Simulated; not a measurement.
# ZnS: response to strain

Aim: deform ZnS (equal xx and yy strain of -3 %) and compute stress, forces and field gradients with LAPW, PAW and all-electron datasets made for the crystal.

Method: DFT PBE, scalar-relativistic.

### 1 The starting structure

It takes space group P6_3mc (No. 186, hexagonal). Conventional cell: a = 3.811 Å, b = 3.811 Å, c = 6.234 Å, α = 90.00°, β = 90.00°, γ = 120.00°. Around Zn (site symmetry 3m) lie 4 S at 2.31 to 2.40 Å. S (site symmetry 3m) has 4 Zn at 2.31 to 2.40 Å as nearest neighbours.

Coordinates:

```xyz
4
Lattice="3.8110 0.0000 0.0000 -1.9055 3.3004 0.0000 0.0000 0.0000 6.2340" Properties=species:S:1:pos:R:3 pbc="T T T"
Zn    0.0000    2.2003    0.0000
Zn    1.9055    1.1001    3.1170
S     0.0000    2.2003    2.4001
S     1.9055    1.1001    5.5171
```

Atoms are numbered in the order of the input: Zn1, Zn2, S3, S4.

### 2 The deformed structure

Space group P6_3mc before, P6_3mc after.

### 3 LAPW, all electrons

input.yaml

```yaml
crystal:
  lattice:
    - [3.6966688182, 0.0, 0.0]
    - [-1.8483344091, 3.2014091058, 0.0]
    - [0.0, 0.0, 6.234]
  atoms:
    - { symbol: Zn, position: [0.3333333333, 0.6666666667, 0.0] }
    - { symbol: Zn, position: [0.6666666667, 0.3333333333, 0.5] }
    - { symbol: S, position: [0.3333333333, 0.6666666667, 0.385] }
    - { symbol: S, position: [0.6666666667, 0.3333333333, 0.885] }
kpoints:
  mp_grid: { grid: [8, 8, 5] }
  band_path:
    path:
      - [0.0, 0.0, 0.0]
      - [0.5, 0.0, 0.0]
      - [0.3333333333, 0.3333333333, 0.0]
      - [0.0, 0.0, 0.0]
      - [0.0, 0.0, 0.5]
      - [0.5, 0.0, 0.5]
      - [0.3333333333, 0.3333333333, 0.5]
      - [0.0, 0.0, 0.5]
      - [0.5, 0.0, 0.5]
    npoints: 5
scf:
  occupations: { method: fermi_dirac, width: 0.03 }
hamiltonian:
  xc: pbe
  pseudopotentials: { kind: all_electron, lapw: { basis_error: 0.001 } }
output:
  forces: true
  stress: true
  eigenvalues: true
```

Launch:

```console
dft run input.yaml --threads 1 --pin off --max-ram 4096MiB --backend cpu --events-out ev --progress --plain --runs-dir out
```

Standard output (excerpt; [...] marks lines left out):

```text
LAPW: plane waves up to 9.009 Å⁻¹, error target 1.0e-3 eV per atom; small_component_spin mean_spin; S in spheres of 1.002 Å, 14 of its electrons in bands, Dirac shells []; Zn in spheres of 1.250 Å, 20 of its electrons in bands, Dirac shells []
[...]
Pseudopotentials: kind: all_electron
Pseudopotential: Zn, LAPW, valence charge 20, Koelling and Harmon's equation, gaussian nucleus
Pseudopotential: S, LAPW, valence charge 14, Koelling and Harmon's equation, gaussian nucleus
Functional definition: PBE
[...]
Crystal: 4 atoms, lattice volume = 73.777 Å³
Basis set: ecut = 309.2530680596096 eV, 905 PW (Γ), exchange–correlation at level 2
Bands: 41, of which v1, the nominal top of the filled ones, is band 34 counted from 1 (33 counted from 0)
Symmetry: 12 space group operations
Space group: P63mc (ITA 186), of the structure as read, at distance tolerance 4.2e-5 Å
k-points: 30 of 320 (time reversal used)
[...]
SCF iter   1: F=—  HF=-119475.319089 eV  |F-HF|=—  |Δ(HF+E_count)|=         —  Δρ=4.30e-2  dr2=2.12e0  ethr=3.11e-3  ⟨swp⟩=2.0  Hψ=8350  notcnv=0
[...]
the basis was enlarged: its passes take 453.2 KiB over the memory plan, 1 of 1 planned eigensolver slots
[...]
SCF iter   9: F=-119474.430872 eV  HF=-119474.430872 eV  |F-HF|=1.59e-8  |Δ(HF+E_count)|=   7.33e-7  Δρ=6.57e-6  dr2=3.31e-8  ethr=1.12e-9  ⟨swp⟩=3.0  Hψ=3658  notcnv=0
[...]
NSCF: frozen V_eff on 41 k-points
SCF converged after 9 iterations
Free energy (F): -119474.430872 eV
[...]
E sigma→0 (E₀):  -119474.430872 eV
Fermi energy:    9.597852 eV
[...]
--- Forces (eV/Å), atoms counted from 1 ---
  atom   1  Zn    -0.00000000     0.00000000     0.60478056
  atom   2  Zn     0.00000000    -0.00000000     0.60478056
  atom   3  S      0.00000000     0.00000000    -0.60479698
  atom   4  S      0.00000000    -0.00000000    -0.60479698
[...]
--- Stress (GPa, compression-positive) ---
       10.881383      -0.000000       0.000000
        0.000000      10.881383      -0.000000
        0.000000       0.000000       3.072940
  P = ⅓ Tr σ = 8.2786 GPa (82.786 kbar)
--- Band table (eV; the first three rows and the last of 30) ---
[...]
```

Wall time 62 s (1 thread of Arm Neoverse V1, shared host); peak memory 0.39 GiB.

Result: pressure 8.28 GPa; gap 2.46 eV, direct at Γ; largest force 0.605 eV/Å.

### 4 PAW on the default files

input.yaml

```yaml
crystal:
  lattice:
    - [3.6966688182, 0.0, 0.0]
    - [-1.8483344091, 3.2014091058, 0.0]
    - [0.0, 0.0, 6.234]
  atoms:
    - { symbol: Zn, position: [0.3333333333, 0.6666666667, 0.0] }
    - { symbol: Zn, position: [0.6666666667, 0.3333333333, 0.5] }
    - { symbol: S, position: [0.3333333333, 0.6666666667, 0.385] }
    - { symbol: S, position: [0.6666666667, 0.3333333333, 0.885] }
kpoints:
  mp_grid: { grid: [8, 8, 5] }
scf:
  occupations: { method: fermi_dirac, width: 0.03 }
hamiltonian:
  xc: pbe
  pseudopotentials: { kind: paw }
output:
  forces: true
  stress: true
  eigenvalues: true
  efg: { contact_densities: true }
  write_density: true
  write_potential: true
  elf: true
  volumetric_format: npy
```

Launch:

```console
dft run input.yaml --threads 1 --pin off --max-ram 4096MiB --backend cpu --events-out ev --progress --plain --runs-dir out
```

Standard output:

```text
Engine: dft
Pseudopotentials: kind: paw
Pseudopotential: Zn, paw, valence charge 12, recommended cutoff 420 eV (normal)
Pseudopotential: S, paw, valence charge 6, recommended cutoff 420 eV (normal)
[... 1 set-up line as earlier in the session ...]
  parameter kappa = 0.804
  parameter beta = 0.06672455060314922
  exchange = pbe_x(kappa = kappa, mu = beta*pi^2/3)
  correlation = pbe_c(beta = beta)
Crystal: 4 atoms, lattice volume = 73.777 Å³
Basis set: ecut = 420 eV, 1449 PW (Γ), exchange–correlation on 50×50×90 points (8 copies of the dense FFT grid, shifted against one another)
Bands: 22, of which v1, the nominal top of the filled ones, is band 18 counted from 1 (17 counted from 0)
[... 2 set-up lines as earlier in the session ...]
k-points: 30 of 320 (time reversal used)
Non-local potential: Zn, projectors of the file, l = 0: 2, l = 1: 2, l = 2: 3, l = 3: 1
Non-local potential: S, projectors of the file, l = 0: 2, l = 1: 2, l = 2: 2
PAW form: soft (Blöchl's): semilocal exchange-correlation on the pseudo side does not see the compensation charge
PAW one-centre angular grid: Zn, 590 points (default); XC on 64 Gauss nodes
PAW one-centre angular grid: S, 110 points (default); XC on 64 Gauss nodes
Initial density: superposition of atomic densities (neutral atoms: chi_scale 0, normalization atom), corrected by the library's trained network
Initial wavefunctions: pseudopotential atomic-orbital guess
Functional: x = pbe(κ = 0.804, μ = 0.2195149727645171), c = pbe(β = 0.06672455060314922)
SCF iter   1: F=—  HF=-8445.226602 eV  |F-HF|=—  |Δ(HF+E_count)|=         —  Δρ=5.29e-4  dr2=1.27e-4  ethr=1.77e-3  ⟨swp⟩=6.2  Hψ=3256  notcnv=0
preconditioner: auto → Resta (q_TF=auto, 2.421 Å⁻¹)  ε∞=6.6  [insulator: Δε(μ)=2.453 eV  Ē_g=10.948 eV  σ=0.030 eV  W_gap=1.00  n_scr=22 (ndim 8)  ℏωp=25.9 eV  f_vac=0.028  D(μ)=0.00/eV (n_scr^D=0)  ε∞_Penn≈6.6]
SCF iter   2: F=—  HF=-8445.226487 eV  |F-HF|=—  |Δ(HF+E_count)|=   1.15e-4  Δρ=4.35e-4  dr2=1.01e-4  ethr=3.52e-7  ⟨swp⟩=2.7  Hψ=1556  notcnv=0
SCF iter   3: F=—  HF=-8445.226602 eV  |F-HF|=—  |Δ(HF+E_count)|=   1.15e-4  Δρ=1.18e-4  dr2=1.00e-5  ethr=2.81e-7  ⟨swp⟩=2.0  Hψ=1140  notcnv=0
SCF iter   4: F=—  HF=-8445.226642 eV  |F-HF|=—  |Δ(HF+E_count)|=   4.01e-5  Δρ=8.68e-5  dr2=5.61e-6  ethr=2.78e-8  ⟨swp⟩=2.0  Hψ=1200  notcnv=0
SCF iter   5: F=—  HF=-8445.226641 eV  |F-HF|=—  |Δ(HF+E_count)|=   1.42e-6  Δρ=4.04e-5  dr2=1.03e-6  ethr=1.56e-8  ⟨swp⟩=2.0  Hψ=1140  notcnv=0
SCF iter   6: F=—  HF=-8445.226642 eV  |F-HF|=—  |Δ(HF+E_count)|=   8.70e-7  Δρ=1.38e-5  dr2=1.19e-7  ethr=2.87e-9  ⟨swp⟩=2.1  Hψ=1132  notcnv=0
SCF iter   7: F=-8445.226642 eV  HF=-8445.226642 eV  |F-HF|=2.34e-9  |Δ(HF+E_count)|=   1.05e-7  Δρ=2.01e-6  dr2=2.92e-9  ethr=2.78e-10  ⟨swp⟩=9.3  Hψ=4688  notcnv=0
SCF 1 converged in 7 iterations: F = -8445.226642 eV  dr2 = 2.92e-9
SCF converged after 7 iterations
Free energy (F): -8445.226642 eV
Harris-Foulkes:  -8445.226642 eV  (|F-HF|=2.34e-9)
Internal energy: -8445.226642 eV  (E = F + TS)
E sigma→0 (E₀):  -8445.226642 eV
Fermi energy:    7.968150 eV
--- Per-component energies (eV) ---
  E_band       = 33.612051
  E_kinetic    = 480.835338
  E_local      = -4003.820223  (includes V_loc(G=0)·N_el)
  E_nonlocal   = 1284.278857
  E_hartree    = 1677.898551
  E_xc         = -471.079395
  E_vxc        = -282.143749  (∫ρ·V_xc dr)
  E_paw        = -4855.266819  (= ΣΔE_a)
  E_vpaw       = -801.334217  (= ΣTr[D̂ρ^β])
  E_aug_tail   = -0.000739  (compensation charges beyond the density's cutoff)
  E_ewald      = -2558.072212
  E_smearing   = -0.000000  (= −TS)
  E_closure    = 0.000000  (closes the sum)
  Σ components = -8445.226642   (vs F -8445.226642, Δ=0.00e0)
--- Forces (eV/Å), atoms counted from 1 ---
  atom   1  Zn    -0.00000000    -0.00000000     0.60535072
  atom   2  Zn     0.00000000     0.00000000     0.60535072
  atom   3  S      0.00000000    -0.00000000    -0.60535011
  atom   4  S     -0.00000000     0.00000000    -0.60535011
  max |Σ_I F_I| component: 1.21e-6 eV/Å
--- Stress (GPa, compression-positive) ---
       10.878258      -0.000000       0.000000
        0.000000      10.878258       0.000000
        0.000000       0.000000       3.057251
  P = ⅓ Tr σ = 8.2713 GPa (82.713 kbar)
--- PAW observables at the nuclei: V_zz in 10²¹ V/m², potentials from the cell's mean, atoms counted from 1 ---
  atom   1  Zn V_zz =    +3.246776   η = 0.0000   by run symmetry: allowed
            electrostatic potential = -3942.440373 V   contact ρ = 166605.899906 e/Å³
  atom   2  Zn V_zz =    +3.246776   η = 0.0000   by run symmetry: allowed
            electrostatic potential = -3942.440373 V   contact ρ = 166605.899906 e/Å³
  atom   3  S  V_zz =    +0.114045   η = 0.0000   by run symmetry: allowed
            electrostatic potential = -1634.001618 V   contact ρ = 19764.231602 e/Å³
  atom   4  S  V_zz =    +0.114045   η = 0.0000   by run symmetry: allowed
            electrostatic potential = -1634.001618 V   contact ρ = 19764.231602 e/Å³
--- Band table (eV; the first three rows and the last of 30) ---
  k-point 0: bands = ["-6.9676", "-6.0090", "0.0301", "0.0301", "0.0944", "0.0944", "0.1409", "0.6072", "0.6072", "0.6919", "0.6919", "0.7638", "1.2048", "5.8834", "5.8834", "6.5941", "6.7269", "6.7269", "9.1851", "10.0278", "12.9435", "13.0503"]
  k-point 1: bands = ["-6.8893", "-6.1173", "0.0343", "0.0343", "0.0862", "0.0862", "0.1354", "0.4352", "0.6169", "0.6169", "0.6855", "0.6855", "1.8724", "5.7930", "5.9578", "5.9578", "6.6394", "6.6394", "9.8720", "10.1250", "12.7564", "13.1064"]
  k-point 2: bands = ["-6.6736", "-6.3808", "0.0470", "0.0470", "0.0668", "0.0668", "0.1390", "0.2103", "0.6407", "0.6407", "0.6669", "0.6669", "3.0242", "4.3973", "6.1581", "6.1581", "6.4180", "6.4180", "10.3810", "10.5303", "12.9712", "13.3110"]
  k-point 29: bands = ["-5.6462", "-5.6004", "0.1775", "0.2470", "0.2690", "0.3230", "0.4581", "0.4681", "0.6121", "0.6137", "0.9594", "1.0232", "1.5780", "1.7242", "3.2305", "3.7099", "4.9813", "5.2295", "11.0197", "11.3573", "12.5980", "13.2917"]
```

Run time: 7.9 s. Hardware: 1 thread of Arm Neoverse V1, shared host; peak memory 0.36 GiB.

This run gives: pressure 8.27 GPa; gap on the k mesh 2.46 eV; largest force 0.605 eV/Å; Vzz Zn1 3.25 (η = 0.00), S3 0.11 (η = 0.00) (10²¹ V/m²).

Density in a lattice plane of the grid's cell (edges 3.70 and 6.23 Å, at 0.333 of the third edge), which holds Zn and S.

Ten even steps from '0' (0.03 e/Å³) to '9' (36.49 e/Å³):
```
00000000000000
00000000000000
00000000000000
00000000000000
00000000000000
00000000000000
00000000000000
00000000000000
00000000133000
00000000397100
00000000133000
00000000000000
00000000000000
00000000000000
00000000000000
00000000000000
00000000000000
00000000000000
00000000000000
00000000000000
```
Columns run along the first of these edges and rows up along the second, over one cell in 14 and 20 even steps from the bottom left corner. Atoms in the plane (fractional): Zn at (0.67, 0.50), S at (0.67, 0.89).

ELF in the same plane.

Ten even steps from '0' (0.00) to '9' (0.89):
```
52113699745898
63124798401699
63114798412698
52013689888998
31001478999986
10000245666653
10000112222221
11111111101111
23443221000012
35665320000012
57776421000012
67887522111123
67777532222124
56776431111123
34554310000012
12322100000000
11111000111000
11111123454432
21112357788764
32112479988987
```
Columns run along the first of these edges and rows up along the second, over one cell in 14 and 20 even steps from the bottom left corner. Atoms in the plane (fractional): Zn at (0.67, 0.50), S at (0.67, 0.89).

Both are smooth fields of the valence electrons: close to the nuclei they are not physical.

The highest ELF values outside the cores: 0.90 on the S–Zn line, 0.8 Å from S.

[end of part 1 of 2]
